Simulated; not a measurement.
# PbSe: stress in a strained cell

Aim: deform PbSe (zz strain of -1 %) and compute stress, forces and field gradients with LAPW, PAW and all-electron datasets made for the crystal.

Program: an electronic-structure code. Level of theory: DFT PBEsol, scalar-relativistic. These are calculated values, not measurements.

## 1. The starting structure

The structure is cubic, space group Fm-3m (No. 225). The conventional cell has a = 6.124 Å, b = 6.124 Å, c = 6.124 Å, α = 90.00°, β = 90.00°, γ = 90.00°. Pb (site symmetry m-3m) has 6 Se at 3.06 Å as nearest neighbours. Se (site symmetry m-3m) is surrounded by 6 Pb at 3.06 Å.

As a file:

```cif
data_structure
_symmetry_space_group_name_H-M 'P 1'
_symmetry_Int_Tables_number 1
_cell_length_a 4.3305
_cell_length_b 4.3305
_cell_length_c 4.3305
_cell_angle_alpha 60.000
_cell_angle_beta 60.000
_cell_angle_gamma 60.000
_cell_volume 57.43
loop_
_atom_site_label
_atom_site_type_symbol
_atom_site_fract_x
_atom_site_fract_y
_atom_site_fract_z
_atom_site_occupancy
Pb1 Pb 0.00000 0.00000 0.00000 1
Se1 Se 0.50000 0.50000 0.50000 1
```

Atoms are numbered in the order of the input: Pb1, Se2.

## 2. The deformed structure

Space group Fm-3m before, I4/mmm after.

## 3. LAPW, all electrons

input.yaml

```yaml
crystal:
  lattice:
    - [0.0, 3.06215, 3.0315285]
    - [3.06215, 0.0, 3.0315285]
    - [3.06215, 3.06215, 0.0]
  atoms:
    - { symbol: Pb, position: [0.0, 0.0, 0.0] }
    - { symbol: Se, position: [0.5, 0.5, 0.5] }
kpoints:
  mp_grid: { grid: [7, 7, 7] }
  band_path:
    path:
      - [0.0, 0.0, 0.0]
      - [0.0, 0.5, 0.5]
      - [0.25, 0.75, 0.5]
      - [0.0, 0.5, 0.0]
      - [0.0, 0.0, 0.0]
      - [0.5, 0.5, 0.0]
      - [0.3775380063, 0.6224619937, 0.0]
      - [-0.3775380063, 0.3775380063, 0.0]
      - [0.0, 0.0, 0.0]
    npoints: 5
scf:
  occupations: { method: fermi_dirac, width: 0.02 }
hamiltonian:
  xc: pbesol
  pseudopotentials: { kind: all_electron, lapw: { basis_error: 0.0005 } }
output:
  forces: true
  stress: true
  eigenvalues: true
```

Command:

```bash
dft run input.yaml --threads 1 --pin off --max-ram 3072MiB --backend cpu --events-out ev --progress --plain --runs-dir out
```

The log of the run, cut to the lines that bear on the results:

```text
LAPW: plane waves up to 7.409 Å⁻¹, error target 5.0e-4 eV per atom; small_component_spin mean_spin; Se in spheres of 1.432 Å, 24 of its electrons in bands, Dirac shells []; Pb in spheres of 1.600 Å, 36 of its electrons in bands, Dirac shells []
[...]
Pseudopotentials: kind: all_electron
Pseudopotential: Pb, LAPW, valence charge 36, Koelling and Harmon's equation, gaussian nucleus
Pseudopotential: Se, LAPW, valence charge 24, Koelling and Harmon's equation, gaussian nucleus
Functional definition: PBEsol
[...]
Crystal: 2 atoms, lattice volume = 56.852 Å³
Basis set: ecut = 209.14537050096726 eV, 395 PW (Γ), exchange–correlation at level 2
Bands: 36, of which v1, the nominal top of the filled ones, is band 30 counted from 1 (29 counted from 0)
Symmetry: 16 space group operations
Space group: I4/mmm (ITA 139), of the structure as read, at distance tolerance 3.8e-5 Å
k-points: 40 of 343
[...]
SCF iter   1: F=—  HF=-633997.296006 eV  |F-HF|=—  |Δ(HF+E_count)|=         —  Δρ=2.33e-2  dr2=7.38e-1  ethr=1.23e-3  ⟨swp⟩=2.0  Hψ=8854  notcnv=0
[...]
SCF iter   7: F=-633997.038338 eV  HF=-633997.038338 eV  |F-HF|=2.03e-8  |Δ(HF+E_count)|=   2.47e-7  Δρ=5.40e-6  dr2=3.35e-8  ethr=4.51e-10  ⟨swp⟩=2.0  Hψ=4280  notcnv=0
[...]
NSCF: frozen V_eff on 41 k-points
SCF converged after 7 iterations
Free energy (F): -633997.038338 eV
[...]
E sigma→0 (E₀):  -633997.038338 eV
Fermi energy:    11.894452 eV
[...]
--- Forces (eV/Å), atoms counted from 1 ---
  atom   1  Pb     0.00000000     0.00000000     0.00000000
  atom   2  Se    -0.00000000     0.00000000    -0.00000000
[...]
--- Stress (GPa, compression-positive) ---
       -0.508615       0.000000      -0.000000
        0.000000      -0.508615      -0.000000
       -0.000000      -0.000000       0.773541
  P = ⅓ Tr σ = -0.0812 GPa (-0.812 kbar)
--- Band table (eV; the first three rows and the last of 40) ---
[...]
```

It took 16 s on 1 thread of Intel Xeon Platinum 8375C at 2.90GHz (Ice Lake), shared host; peak memory 0.39 GiB.

Read from it: pressure -0.08 GPa; gap 0.17 eV, direct at N.

## 4. PAW with frozen cores

input.yaml

```yaml
crystal:
  lattice:
    - [0.0, 3.06215, 3.0315285]
    - [3.06215, 0.0, 3.0315285]
    - [3.06215, 3.06215, 0.0]
  atoms:
    - { symbol: Pb, position: [0.0, 0.0, 0.0] }
    - { symbol: Se, position: [0.5, 0.5, 0.5] }
kpoints:
  mp_grid: { grid: [7, 7, 7] }
scf:
  occupations: { method: fermi_dirac, width: 0.02 }
hamiltonian:
  xc: pbesol
  pseudopotentials: { kind: paw }
output:
  forces: true
  stress: true
  eigenvalues: true
  efg: { contact_densities: true }
```

Command:

```bash
dft run input.yaml --threads 1 --pin off --max-ram 3072MiB --backend cpu --events-out ev --progress --plain --runs-dir out
```

The log of the run, cut to the lines that bear on the results:

```text
Pb: output.efg is read without spin–orbit coupling, which moves field gradients at and beside such atoms by some per cent and up to a factor of two; PAW files take it under magnetization.noncollinear and magnetization.spin_orbit
[...]
Pseudopotentials: kind: paw
Pseudopotential: Pb, paw, valence charge 14, recommended cutoff 420 eV (normal)
Pseudopotential: Se, paw, valence charge 16, recommended cutoff 420 eV (normal)
Functional definition: PBEsol
[...]
Crystal: 2 atoms, lattice volume = 56.852 Å³
Basis set: ecut = 420 eV, 1115 PW (Γ), exchange–correlation on 60×60×60 points (8 copies of the dense FFT grid, shifted against one another)
Bands: 19, of which v1, the nominal top of the filled ones, is band 15 counted from 1 (14 counted from 0)
Symmetry: 16 space group operations
Space group: I4/mmm (ITA 139), of the structure as read, at distance tolerance 3.8e-5 Å
k-points: 40 of 343
[...]
  atom   1  Pb     0.00000000     0.00000000    -0.00000000
  atom   2  Se    -0.00000000    -0.00000000    -0.00000000
[...]
--- Stress (GPa, compression-positive) ---
       -0.514066       0.000000      -0.000000
        0.000000      -0.514066      -0.000000
       -0.000000      -0.000000       0.768627
  P = ⅓ Tr σ = -0.0865 GPa (-0.865 kbar)
--- PAW observables at the nuclei: V_zz in 10²¹ V/m², potentials from the cell's mean, atoms counted from 1 ---
  atom   1  Pb V_zz =    -3.291404   η = 0.0000   by run symmetry: allowed
            electrostatic potential = -17478.454487 V   contact ρ = 16511951.750929 e/Å³
  atom   2  Se V_zz =    -0.238308   η = 0.0000   by run symmetry: allowed
            electrostatic potential = -4712.730662 V   contact ρ = 262402.511220 e/Å³
--- Band table (eV; the first three rows and the last of 40) ---
  k-point 0: bands = ["-38.3160", "-38.3155", "-38.3133", "-38.3133", "-38.3131", "-7.7692", "-7.7685", "-7.7667", "-7.7667", "-7.7649", "-4.6777", "2.6962", "7.0327", "7.1243", "7.1243", "13.6283", "13.6283", "13.8637", "15.4242"]
[...]
```

Run time: 4.6 s. Hardware: 1 thread of Intel Xeon Platinum 8375C at 2.90GHz (Ice Lake), shared host; peak memory 0.46 GiB.

In short: pressure -0.09 GPa; gap on the k mesh 0.81 eV (an odd mesh misses the zone boundary); Vzz Pb1 -3.29 (η = 0.00), Se2 -0.24 (η = 0.00) (10²¹ V/m²).

## 5. Datasets made for this crystal

Changes to input.yaml since step 4:

```diff
@@ -14,3 +14,3 @@
   xc: pbesol
-  pseudopotentials: { kind: paw }
+  pseudopotentials: { kind: all_electron, datasets: crystal }
 output:
```

Command:

```bash
dft run input.yaml --threads 1 --pin off --max-ram 3072MiB --backend cpu --events-out ev --progress --plain --runs-dir out
```

The log of the run, cut to the lines that bear on the results:

```text
[...]
Pb: output.efg is read without spin–orbit coupling, which moves field gradients at and beside such atoms by some per cent and up to a factor of two; PAW files take it under magnetization.noncollinear and magnetization.spin_orbit
[...]
Pseudopotentials: kind: all_electron
Pseudopotential: Pb, paw, valence charge 14, recommended cutoff 240 eV (normal), Koelling and Harmon's equation, gaussian nucleus
Pseudopotential: Se, paw, valence charge 6, recommended cutoff 240 eV (normal), Koelling and Harmon's equation, gaussian nucleus
Functional definition: PBEsol
[...]
Crystal: 2 atoms, lattice volume = 56.852 Å³
Basis set: ecut = 240 eV, 515 PW (Γ), exchange–correlation on 48×48×48 points (8 copies of the dense FFT grid, shifted against one another)
Bands: 14, of which v1, the nominal top of the filled ones, is band 10 counted from 1 (9 counted from 0)
Symmetry: 16 space group operations
[...]
--- Forces (eV/Å), atoms counted from 1 ---
  atom   1  Pb     0.00000000     0.00000000    -0.00000000
  atom   2  Se    -0.00000000    -0.00000000    -0.00000000
[...]
--- Stress (GPa, compression-positive) ---
       -0.509983       0.000000      -0.000000
        0.000000      -0.509983      -0.000000
       -0.000000      -0.000000       0.772319
  P = ⅓ Tr σ = -0.0825 GPa (-0.825 kbar)
--- PAW observables at the nuclei: V_zz in 10²¹ V/m², potentials from the cell's mean, atoms counted from 1 ---
  atom   1  Pb V_zz =    -3.356340   η = -0.0000   by run symmetry: allowed
            electrostatic potential = -17475.289310 V   contact ρ = 16500476.479957 e/Å³
  atom   2  Se V_zz =    -0.245065   η = 0.0000   by run symmetry: allowed
            electrostatic potential = -4711.089023 V   contact ρ = 262470.496864 e/Å³
--- Band table (eV; the first three rows and the last of 40) ---
  k-point 0: bands = ["-5.0199", "-5.0187", "-5.0175", "-5.0175", "-5.0164", "-1.9228", "5.4526", "9.7873", "9.8791", "9.8791", "16.3832", "16.3832"]
[...]
```

Run time: 6.7 s. Hardware: 1 thread of Intel Xeon Platinum 8375C at 2.90GHz (Ice Lake), shared host; peak memory 0.44 GiB.

This run gives: pressure -0.08 GPa; gap on the k mesh 0.81 eV (an odd mesh misses the zone boundary); Vzz Pb1 -3.36 (η = 0.00), Se2 -0.25 (η = 0.00) (10²¹ V/m²).

## 6. Side by side

Stress (GPa, compression positive):

```
          method     xx     yy    zz    yz    xz    xy
            LAPW  -0.51  -0.51  0.77  0.00  0.00  0.00
             PAW  -0.51  -0.51  0.77  0.00  0.00  0.00
crystal datasets  -0.51  -0.51  0.77  0.00  0.00  0.00
```

| method | pressure (GPa) | gap on the k mesh (eV) | Vzz Pb1 (10²¹ V/m²) | Vzz Se2 (10²¹ V/m²) | SCF cycles, all passes |
| --- | --- | --- | --- | --- | --- |
| LAPW | -0.08 | 0.81 | – | – | 7 |
| PAW | -0.09 | 0.81 | -3.29 | -0.24 | 6 |
| crystal datasets | -0.08 | 0.81 | -3.36 | -0.25 | 8 |

## 7. Results

```
                                 quantity                                              value
                                 pressure  LAPW -0.08, PAW -0.09, crystal datasets -0.08 GPa
largest shear or deviatoric stress (LAPW)                                           0.85 GPa
```

The largest part of the stress beyond the pressure is 0.85 GPa in size, in the zz component; the atoms are carried along and not relaxed. No run of the undeformed cell stands beside it, so the pressure holds what the given cell had before the change. PAW: stress within 0.01 GPa of LAPW. Crystal datasets: stress within 0.01 GPa of LAPW. Spin-orbit coupling is left out, though the cell holds Pb; in elements this heavy it can shift bands and gaps by tenths of an eV.

These are semilocal Kohn-Sham gaps, which aren't the measured quantity. Such gaps usually fall short of the measured ones; spin-orbit coupling, left out here, narrows gaps with Pb, so the two errors partly cancel.
